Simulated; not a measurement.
# GdNi (Cmcm): the volume at zero pressure, part 4 of 4

Where does the pressure of GdNi (Cmcm) vanish?

DFT r²SCAN, scalar-relativistic, plane waves, PAW. Earlier steps stand in the parts before.

**5. Volume adjusted, run 4**

input.yaml

```yaml
crystal:
  lattice:
    - [1.8854621034, -5.2017743945, 0.0]
    - [1.8854621034, 5.2017743945, 0.0]
    - [0.0, 0.0, 4.1507997709]
  atoms:
    - { symbol: Gd, position: [0.8610365393, 0.1389634607, 0.25], spin: 7.88 }
    - { symbol: Gd, position: [0.1389634607, 0.8610365393, 0.75], spin: 7.88 }
    - { symbol: Ni, position: [0.5686492631, 0.4313507369, 0.25], spin: -0.19 }
    - { symbol: Ni, position: [0.4313507369, 0.5686492631, 0.75], spin: -0.19 }
basis:
  ecutwfc: 500
  ecutrho_ratio: 4
kpoints:
  mp_grid: { grid: [12, 12, 10] }
hamiltonian:
  xc: r2scan
scf:
  occupations: { method: gaussian, width: 0.05 }
output:
  forces: true
  stress: true
  eigenvalues: true
  populations: true
magnetization:
  spin_polarized: true
relax:
  f_tol: 0.01
  max_steps: 40
  cell: { stress_tol: 0.1, fix: [volume] }
```

Run with:

```console
dft run input.yaml --threads 4 --pin off --max-ram 10240MiB --backend cpu --events-out ev --progress --plain --runs-dir out
```

Log:

```text
Warning: where an SCF of this run starts from atoms to list the orders of its open shells, Gd (sites 0, 1, from 0) starts with 6.64 μB on its 4f shell and 0.64 μB on its 5d shell, in the place of the 7.88 μB that the deck gives it: its open shells can hold no more by Hund's first rule. To start from spheres of the given moment, type scf.initial_density.shell_occupations: []
Warning: RAYON_NUM_THREADS=4 ignored (pool sized by the plan → 4); use --threads N
Gd: projections on atomic orbitals take those of the free atom [Kr 4d10] 4f7 5s2 5p6 5d1 6s2, of charge +0.00 (hamiltonian.pseudopotentials.projection_atoms); the dataset's partial waves leave at most 2.5e-4 of an orbital's norm unspanned inside its sphere
Engine: dft, x86_64-unknown-linux-gnu
Pseudopotentials: kind: paw
Pseudopotential: Gd, paw, valence charge 18, recommended cutoff 500 eV (meta_gga), Gd.paw
Pseudopotential: Ni, paw, valence charge 18, recommended cutoff 500 eV (meta_gga), Ni.paw
Functional definition: r2SCAN
  parameter k0 = 0.174
  parameter k1 = 0.065
  parameter a1 = 4.9479
  exchange = r2scan_x(k0 = k0, k1 = k1, a1 = a1)
  correlation = r2scan_c
Crystal: 4 atoms, lattice volume = 81.420 Å³
Basis set: ecut = 500 eV, 2063 PW (Γ), exchange–correlation on 180×180×128 points (64 copies of the dense FFT grid, shifted against one another)
Bands: 53, of which v1, the nominal top of the filled ones, is band 36 counted from 1 (35 counted from 0)
Symmetry: 8 space group operations
Space group: Cmcm (ITA 63), of the structure as read, at distance tolerance 4.3e-5 Å
Magnetic group: BNS 63.457 (UNI 555), of the structure as read, at distance tolerance 4.3e-5 Å
k-points: 258 of 1440
Non-local potential: Gd, projectors of the file, l = 0: 3, l = 1: 2, l = 2: 2, l = 3: 3
Non-local potential: Ni, projectors of the file, l = 0: 3, l = 1: 2, l = 2: 3, l = 3: 1
PAW form: soft (Blöchl's): semilocal exchange-correlation on the pseudo side does not see the compensation charge
PAW frozen core: Gd, regenerated for the run's functional (the file was generated under x = pbe(κ = 0.804, μ = 0.2195149727645171), c = pbe(β = 0.06672455060314922))
PAW frozen core: Ni, regenerated for the run's functional (the file was generated under x = pbe(κ = 0.804, μ = 0.2195149727645171), c = pbe(β = 0.06672455060314922))
PAW one-centre angular grid: Gd, 2702 points (default); XC on 224 Gauss nodes
PAW one-centre angular grid: Ni, 590 points (default); XC on 160 Gauss nodes
Initial density: superposition of atomic densities (chi_scale 0.1, normalization cell)
Starting moments: Σ|m| = 16.14 μB on 4 of 4 sites
Initial wavefunctions: pseudopotential atomic-orbital guess
Functional: x = r2scan, c = r2scan; τ floored in thin density (d = 2e-4 eV/Å³)
SCF iter   1: F=—  HF=-30379.372292 eV  |F-HF|=—  |Δ(HF+E_count)|=         —  Δρ=5.10e-2 (↑2.58e-2 ↓5.10e-2)  dr2=4.99e0  dr2_τ=4.10e-2  dr2_m=5.44e-1  M=14.407 μB ∫|m|=14.979 μB  β_m=1.00  ethr=3.10e-3  ⟨swp⟩=5.9  Hψ=96338  notcnv=0  defer=14
Mixer restart at iter 1: flushing history
preconditioner: auto → Kerker (q_TF=auto, 2.673 Å⁻¹)  [metal: Δε(μ)=0.003 eV  Ē_g=10.027 eV  σ=0.050 eV  W_gap=0.03  n_scr=26 (ndim 8)  ℏωp=29.7 eV  f_vac=0.000  D(μ)=3.29/eV (n_scr^D=26)]
spin=Collinear: Kerker preconditioning applied to the charge; magnetization (m = ρ↑ − ρ↓) channel mixes plain (no charge-response kernel on spin).
SCF iter   2: F=—  HF=-30381.825140 eV  |F-HF|=—  |Δ(HF+E_count)|=    2.45e0  Δρ=2.87e-2 (↑2.28e-2 ↓2.87e-2)  dr2=4.00e0  dr2_τ=6.36e-3  dr2_m=3.28e-2  M=14.507 μB ∫|m|=15.047 μB  β_m=1.00  ethr=3.10e-3  ⟨swp⟩=3.1  Hψ=53066  notcnv=0  defer=2262  κ⁻¹=1.0e0(r=1)
SCF iter   3: F=—  HF=-30384.256781 eV  |F-HF|=—  |Δ(HF+E_count)|=    2.43e0  Δρ=1.66e-2 (↑1.66e-2 ↓1.47e-2)  dr2=2.12e0  dr2_τ=5.49e-3  dr2_m=7.83e-3  M=14.720 μB ∫|m|=15.218 μB  β_m=1.00  ethr=3.10e-3  ⟨swp⟩=3.4  Hψ=54211  notcnv=0  defer=2238  κ⁻¹=1.8e-1(r=2)
SCF iter   4: F=—  HF=-30382.981400 eV  |F-HF|=—  |Δ(HF+E_count)|=    1.28e0  Δρ=1.29e-2 (↑1.21e-2 ↓1.29e-2)  dr2=2.21e-1  dr2_τ=2.10e-3  dr2_m=1.51e-2  M=14.988 μB ∫|m|=15.494 μB  β_m=1.00  ethr=2.95e-3  ⟨swp⟩=3.1  Hψ=58455  notcnv=0  defer=2242  κ⁻¹=1.3e-2(r=3)
SCF iter   5: F=—  HF=-30383.833162 eV  |F-HF|=—  |Δ(HF+E_count)|=         —  Δρ=8.42e-3 (↑8.42e-3 ↓6.53e-3)  dr2=7.69e-2  dr2_τ=8.25e-4  dr2_m=5.56e-3  M=14.948 μB ∫|m|=15.538 μB  β_m=1.00  ethr=3.08e-4  ⟨swp⟩=3.1  Hψ=62503  notcnv=0  defer=2170
Mixer restart at iter 5: flushing history
SCF iter   6: F=—  HF=-30384.007729 eV  |F-HF|=—  |Δ(HF+E_count)|=   1.75e-1  Δρ=8.30e-3 (↑8.30e-3 ↓6.72e-3)  dr2=8.95e-2  dr2_τ=6.37e-4  dr2_m=6.45e-4  M=14.949 μB ∫|m|=15.576 μB  β_m=1.00  ethr=1.07e-4  ⟨swp⟩=2.5  Hψ=48974  notcnv=0  defer=2175  κ⁻¹=1.0e0(r=1)
SCF iter   7: F=—  HF=-30384.053753 eV  |F-HF|=—  |Δ(HF+E_count)|=   4.60e-2  Δρ=7.69e-3 (↑7.69e-3 ↓6.27e-3)  dr2=8.05e-2  dr2_τ=5.38e-4  dr2_m=4.86e-4  M=14.948 μB ∫|m|=15.584 μB  β_m=1.00  ethr=1.07e-4  ⟨swp⟩=2.0  Hψ=33609  notcnv=0  defer=2175  κ⁻¹=2.0e-2(r=2)
SCF iter   8: F=—  HF=-30384.289915 eV  |F-HF|=—  |Δ(HF+E_count)|=   2.36e-1  Δρ=4.38e-3 (↑4.38e-3 ↓3.25e-3)  dr2=4.34e-2  dr2_τ=1.27e-4  dr2_m=2.64e-4  M=14.932 μB ∫|m|=15.647 μB  β_m=1.00  ethr=1.07e-4  ⟨swp⟩=2.7  Hψ=47904  notcnv=0  defer=2175  κ⁻¹=8.9e-4(r=3)
SCF iter   9: F=—  HF=-30384.301598 eV  |F-HF|=—  |Δ(HF+E_count)|=   1.17e-2  Δρ=3.17e-3 (↑3.17e-3 ↓2.30e-3)  dr2=2.39e-2  dr2_τ=9.67e-5  dr2_m=1.83e-4  M=14.927 μB ∫|m|=15.650 μB  β_m=1.00  ethr=6.03e-5  ⟨swp⟩=1.0  Hψ=30742  notcnv=0  defer=2161  κ⁻¹=6.5e-4(r=4)
SCF iter  10: F=—  HF=-30384.317307 eV  |F-HF|=—  |Δ(HF+E_count)|=   1.57e-2  Δρ=4.16e-4 (↑4.16e-4 ↓3.63e-4)  dr2=3.19e-4  dr2_τ=2.92e-6  dr2_m=6.08e-6  M=14.911 μB ∫|m|=15.650 μB  β_m=1.00  ethr=3.32e-5  ⟨swp⟩=2.0  Hψ=41959  notcnv=0  defer=2164  κ⁻¹=3.4e-4(r=5)
SCF iter  11: F=—  HF=-30384.318280 eV  |F-HF|=—  |Δ(HF+E_count)|=   9.73e-4  Δρ=6.20e-4 (↑6.20e-4 ↓5.33e-4)  dr2=8.00e-4  dr2_τ=2.11e-6  dr2_m=2.16e-6  M=14.908 μB ∫|m|=15.650 μB  β_m=1.00  ethr=4.43e-7  ⟨swp⟩=2.1  Hψ=47320  notcnv=0  defer=2161  κ⁻¹=2.2e-4(r=6)
SCF iter  12: F=—  HF=-30384.318122 eV  |F-HF|=—  |Δ(HF+E_count)|=   1.58e-4  Δρ=2.10e-4 (↑2.10e-4 ↓2.08e-4)  dr2=1.38e-4  dr2_τ=4.56e-7  dr2_m=4.31e-7  M=14.908 μB ∫|m|=15.651 μB  β_m=1.00  ethr=4.43e-7  ⟨swp⟩=2.2  Hψ=39239  notcnv=0  defer=2161  κ⁻¹=1.2e-4(r=7)
SCF iter  13: F=—  HF=-30384.318150 eV  |F-HF|=—  |Δ(HF+E_count)|=   2.79e-5  Δρ=3.07e-4 (↑3.07e-4 ↓2.34e-4)  dr2=1.58e-4  dr2_τ=2.53e-7  dr2_m=1.13e-6  M=14.909 μB ∫|m|=15.654 μB  β_m=1.00  ethr=1.91e-7  ⟨swp⟩=2.0  Hψ=35519  notcnv=0  defer=2161  κ⁻¹=2.3e-5(r=8)
SCF iter  14: F=—  HF=-30384.318142 eV  |F-HF|=—  |Δ(HF+E_count)|=   7.91e-6  Δρ=1.48e-4 (↑1.48e-4 ↓1.20e-4)  dr2=4.03e-5  dr2_τ=8.12e-8  dr2_m=1.90e-7  M=14.909 μB ∫|m|=15.654 μB  β_m=1.00  ethr=1.91e-7  ⟨swp⟩=1.0  Hψ=27348  notcnv=0  defer=2161  κ⁻¹=1.1e-5(r=8)
SCF iter  15: F=—  HF=-30384.318146 eV  |F-HF|=—  |Δ(HF+E_count)|=   3.72e-6  Δρ=2.73e-5 (↑2.73e-5 ↓2.51e-5)  dr2=1.42e-6  dr2_τ=1.89e-8  dr2_m=1.58e-8  M=14.909 μB ∫|m|=15.656 μB  β_m=1.00  ethr=5.59e-8  ⟨swp⟩=2.0  Hψ=43869  notcnv=0  defer=2161  κ⁻¹=9.6e-7(r=8)
SCF iter  16: F=—  HF=-30384.318149 eV  |F-HF|=—  |Δ(HF+E_count)|=   2.75e-6  Δρ=2.99e-5 (↑2.99e-5 ↓2.65e-5)  dr2=2.15e-6  dr2_τ=8.56e-9  dr2_m=6.90e-9  M=14.909 μB ∫|m|=15.656 μB  β_m=1.00  ethr=1.98e-9  ⟨swp⟩=2.0  Hψ=43898  notcnv=0  defer=2161  κ⁻¹=1.6e-6(r=8)
SCF iter  17: F=—  HF=-30384.318149 eV  |F-HF|=—  |Δ(HF+E_count)|=   2.33e-7  Δρ=1.89e-5 (↑1.89e-5 ↓1.65e-5)  dr2=8.02e-7  dr2_τ=9.02e-10  dr2_m=3.76e-9  M=14.909 μB ∫|m|=15.656 μB  β_m=1.00  ethr=1.98e-9  ⟨swp⟩=2.3  Hψ=44625  notcnv=0  defer=2161  κ⁻¹=1.2e-6(r=8)
SCF iter  18: F=—  HF=-30384.318149 eV  |F-HF|=—  |Δ(HF+E_count)|=   5.17e-7  Δρ=1.22e-5 (↑1.22e-5 ↓9.55e-6)  dr2=2.62e-7  dr2_τ=3.88e-10  dr2_m=1.80e-9  M=14.909 μB ∫|m|=15.656 μB  β_m=1.00  ethr=1.11e-9  ⟨swp⟩=2.3  Hψ=36742  notcnv=0  defer=2161  κ⁻¹=2.3e-6(r=8)
SCF iter  19: F=—  HF=-30384.318150 eV  |F-HF|=—  |Δ(HF+E_count)|=   1.99e-7  Δρ=5.95e-6 (↑5.95e-6 ↓4.10e-6)  dr2=5.81e-8  dr2_τ=1.62e-10  dr2_m=8.02e-10  M=14.909 μB ∫|m|=15.656 μB  β_m=1.00  ethr=3.64e-10  ⟨swp⟩=2.0  Hψ=34643  notcnv=0  defer=2161  κ⁻¹=1.6e-6(r=8)
SCF iter  20: F=—  HF=-30384.318150 eV  |F-HF|=—  |Δ(HF+E_count)|=   1.56e-7  Δρ=1.26e-6 (↑8.07e-7 ↓1.26e-6)  dr2=1.09e-9  dr2_τ=2.59e-11  dr2_m=2.90e-10  M=14.909 μB ∫|m|=15.656 μB  β_m=1.00  ethr=8.07e-11  ⟨swp⟩=2.0  Hψ=45434  notcnv=0  defer=2161  κ⁻¹=6.7e-7(r=8)
SCF iter  21: F=-30384.318150 eV  HF=-30384.318150 eV  |F-HF|=1.22e-9  |Δ(HF+E_count)|=  5.09e-10  Δρ=8.48e-7 (↑8.48e-7 ↓6.43e-7)  dr2=1.16e-9  dr2_τ=1.75e-11  dr2_m=3.51e-11  M=14.909 μB ∫|m|=15.656 μB  ethr=1.52e-12  ⟨swp⟩=10.3  Hψ=108110  notcnv=0
SCF 1 converged in 21 iterations: F = -30384.318150 eV  dr2 = 1.16e-9
relax step   1: F+E_penalty+E_count = -30384.31814985 eV  Δ(F+E_penalty+E_count) = +0.000e0 eV  max|allowed force component| = 2.682e-2 eV/Å  Δτ_max = 0.0000 Å  P = +0.073 GPa  Ω = 81.420 Å³  fix = [volume]  reactions: volume +0.073 GPa  (21 SCF iters, dr2 threshold 1.00e-7 eV, accepted)
[... 20 lines left out ...]
relax step   2: F+E_penalty+E_count = -30384.31785913 eV  Δ(F+E_penalty+E_count) = +2.907e-4 eV  max|allowed force component| = 5.850e-2 eV/Å  Δτ_max = 0.0094 Å  P = -0.045 GPa  Ω = 81.420 Å³  energy of the carried Pulay correction = -9.000e-18 eV  fix = [volume]  (13 SCF iters, dr2 threshold 4.49e-8 eV, rejected (line search))
[... 23 lines left out ...]
relax step   3: F+E_penalty+E_count = -30384.31830115 eV  Δ(F+E_penalty+E_count) = -1.513e-4 eV  max|allowed force component| = 1.187e-2 eV/Å  Δτ_max = 0.0029 Å  P = +0.020 GPa  Ω = 81.420 Å³  energy of the carried Pulay correction = +1.944e-15 eV  fix = [volume]  reactions: volume +0.020 GPa  (19 SCF iters, accepted)
[... 17 lines left out ...]
relax step   4: F+E_penalty+E_count = -30384.31835984 eV  Δ(F+E_penalty+E_count) = -5.868e-5 eV  max|allowed force component| = 2.034e-3 eV/Å  Δτ_max = 0.0038 Å  P = -0.015 GPa  Ω = 81.420 Å³  energy of the carried Pulay correction = +1.800e-17 eV  fix = [volume]  reactions: volume -0.015 GPa  (12 SCF iters, dr2 threshold 8.81e-9 eV, accepted)
[... 16 lines left out ...]
relax step   5: F+E_penalty+E_count = -30384.31835718 eV  Δ(F+E_penalty+E_count) = +2.663e-6 eV  max|allowed force component| = 2.056e-3 eV/Å  Δτ_max = 0.0000 Å  P = -0.014 GPa  Ω = 81.420 Å³  fix = [volume]  reactions: volume -0.014 GPa  stress off target by 1.88e-2 GPa on what of the cell is left free  SCF on the basis re-selected at this cell (its energy is not comparable with the rows above)  (11 SCF iters)
basis re-selected at this cell: Δ(F+E_penalty+E_count) = +2.663e-6 eV, ΔP = +0.000 GPa vs the last step (what re-selecting the basis moved, of the pressure what is left beyond the Pulay correction that the steps carried, after the strain that the cell walked since its last selection, with what the two solves' SCF thresholds leave and, on support functions, any second-order correction that the steps lacked; it is no measure of the basis error at this ecutwfc). This SCF's stress stands 1.88e-2 GPa from its target on what of the cell is left free (relax.cell.stress_tol is 1.00e-1 GPa) and its largest allowed force component is 2.06e-3 eV/Å (relax.f_tol is 1.00e-2 eV/Å): within both
SCF converged after 11 iterations
Stability not checked: this state was not tested for a lower state beside it, because the mixer in use, unlike msr1, does not test its closes by its own steps (another_mixer; see scf.mixing.algorithm and scf.lower_state_search)
Magnetization: 14.9115 μB (43.4558 up, 28.5442 down)
Absolute magnetization: 15.6574 μB (∫|ρ↑−ρ↓|, with the PAW one-centre terms)
Spin contamination: 0.1494 ħ² per cell (⟨S²⟩ above its minimum at these occupations)
Per-site moments (μB) at R_I (Å): [(7.163269194850426, 1.184002712558406), (7.163269194850426, 1.184002712558406), (-0.1666304645723301, 1.0424764335638896), (-0.16663046457233063, 1.0424764335638896)]
Free energy (F): -30384.318357 eV
Harris-Foulkes:  -30384.318357 eV  (|F-HF|=5.09e-11)
Internal energy: -30384.315427 eV  (E = F + TS)
E sigma→0 (E₀):  -30384.316892 eV
Entropy (-TS):   -0.002930 eV (-0.733 meV/atom)
Fermi energy:    14.890359 eV
--- Per-component energies (eV) ---
  E_band       = -712.519613
  E_kinetic    = 1378.889538
  E_local      = -12535.206157  (includes V_loc(G=0)·N_el)
  E_nonlocal   = 1853.579636
  E_hartree    = 5333.411163
  E_xc         = -609.459503
  E_vxc        = -801.704794  (∫ρ·V_xc dr)
  E_paw        = -16230.395571  (= ΣΔE_a)
  E_vpaw       = -1323.488613  (= ΣTr[D̂ρ^β])
  E_aug_tail   = 0.000463  (compensation charges beyond the density's cutoff)
  E_vtau       = 48.587115  (kinetic-family band-sum trace: ∫τ·v_τ [+ j·A + Jᵃ·Aᵃ] dr)
  E_ewald      = -9575.213510
  E_core_change = 0.078513  (= ΣΔE_core)
  E_smearing   = -0.002930  (= −TS)
  E_closure    = 0.000000  (closes the sum)
  Σ components = -30384.318357   (vs F -30384.318357, Δ=0.00e0)
--- Forces (eV/Å), atoms counted from 1 ---
  atom   1  Gd     0.00000000    -0.00099595     0.00000000
  atom   2  Gd     0.00000000     0.00099595     0.00000000
  atom   3  Ni     0.00000000     0.00205601     0.00000000
  atom   4  Ni     0.00000000    -0.00205601     0.00000000
  max |Σ_I F_I| component: 4.34e-19 eV/Å
--- Stress (GPa, compression-positive) ---
       -0.029151       0.000000       0.000000
        0.000000      -0.018401       0.000000
        0.000000       0.000000       0.004385
  P = ⅓ Tr σ = -0.0144 GPa (-0.144 kbar)
--- Band table (eV; the first three rows and the last of 516) ---
  k-point 0 ↑: bands = ["-91.5500", "-91.5402", "-50.5090", "-50.4842", "-50.4837", "-50.4735", "-50.4572", "-50.4415", "-31.8597", "-31.7933", "-8.9090", "-8.7174", "-8.5220", "-8.4288", "-8.4210", "-8.3947", "7.9392", "9.6648", "9.6781", "9.6908", "9.6914", "9.6932", "9.7069", "9.7209", "9.7240", "9.7341", "9.7488", "9.7570", "9.7600", "9.7644", "9.7761", "11.2439", "11.7271", "12.1206", "12.3204", "12.4906", "13.0071", "13.4205", "13.4453", "13.5157", "13.5966", "13.8819", "15.6080", "15.7082", "15.8432", "16.7599", "16.8526", "17.2026", "18.0947", "18.5327", "19.2312", "19.7524", "20.2395"]
[... 3 lines left out ...]
--- Relaxed structure (4 steps of the walk, 3 accepted, 1 SCFs on fresh bases) ---
  F+E_penalty+E_count = -30384.31835718 eV   max|allowed force component| = 2.056e-3 eV/Å   (the final SCF, on the basis selected at the relaxed cell)
  cell:  # Å, volume = 81.4200 Å³
    - [1.8842836767658806, -5.19651420311028, 0.0]
    - [1.8842836767658806, 5.19651420311028, 0.0]
    - [0.0, 0.0, 4.157599962098009]
  atoms:
    - { symbol: Gd, position: [0.8608069291585793, 0.13919307084142096, 0.25] }
    - { symbol: Gd, position: [0.13919307084142096, 0.8608069291585793, 0.7499999999999999] }
    - { symbol: Ni, position: [0.5691402515359975, 0.43085974846400255, 0.25] }
    - { symbol: Ni, position: [0.43085974846400255, 0.5691402515359975, 0.7499999999999999] }
--- Löwdin populations: 4 sites ---
  site symbol       q [e]    m [muB]
     0     Gd     18.0231     7.5979
     1     Gd     18.0231     7.5979
     2     Ni     17.7910    -0.1898
     3     Ni     17.7910    -0.1898
  spilling = 0.005164 (of n_electrons = 72.000000)
```

It took 6.6 min on 4 threads of Intel Xeon Platinum 8488C (Sapphire Rapids), shared host; peak memory 2.3 GiB.

The steps of the relaxation:

```
step  energy from step 1 (meV/atom)  largest force component (eV/Å)  pressure (GPa)  volume (Å³/atom)
   1                            0.0                           0.027            0.07            20.355
   2                            0.1                           0.059           -0.05            20.355
   3                            0.0                           0.012            0.02            20.355
   4                           -0.1                           0.002           -0.01            20.355
   5                           -0.1                           0.002           -0.01            20.355
```

Step 1 is the start. Step 2 was tried and not accepted. Step 5 repeats the geometry before it on a plane-wave basis chosen anew for the final cell, which leaves the energy as it was.

Read off: volume 20.355 Å³/atom, pressure -0.01 GPa, a metal on this mesh, moments in the atoms' spheres Gd 7.16; Ni -0.17 μB.

**6. The runs together**

```
run  functional  volume (Å³/atom)  pressure (GPa)  energy from the first of its functional (meV/atom)    k mesh
  1         PBE            20.724            0.05                                                 0.0     6×6×6
  2      r2SCAN            20.724           -1.30                                                 0.0  12×12×10
  3      r2SCAN            20.544           -0.68                                                -1.1  12×12×10
  4      r2SCAN            20.355           -0.01                                                -1.5  12×12×10
```

The functional changes along the chain: a cheaper one finds the volume first.

**7. Results**

What follows sums up all 4 parts. Changes of volume or cell count from the first structure of part 1.

| quantity | value |
| --- | --- |
| volume | 20.355 Å³/atom |
| pressure | -0.01 GPa |
| conventional cell | a = 3.769 Å, b = 10.393 Å, c = 4.158 Å, α = 90.00°, β = 90.00°, γ = 90.00° |
| gap on the mesh | none (metal) |
| moments in the spheres | Gd 7.16; Ni -0.17 μB |

What this shows: The volume went from 20.66 to 20.36 Å³/atom (-1.5 %), where 0.01 GPa is left. Only the order of the starting moments is followed; others weren't tried in this session. No U acts on the 4f shell, so its levels can lie too near the Fermi level. Spin–orbit coupling is left out, though the cell holds Gd; it splits the 4f levels.
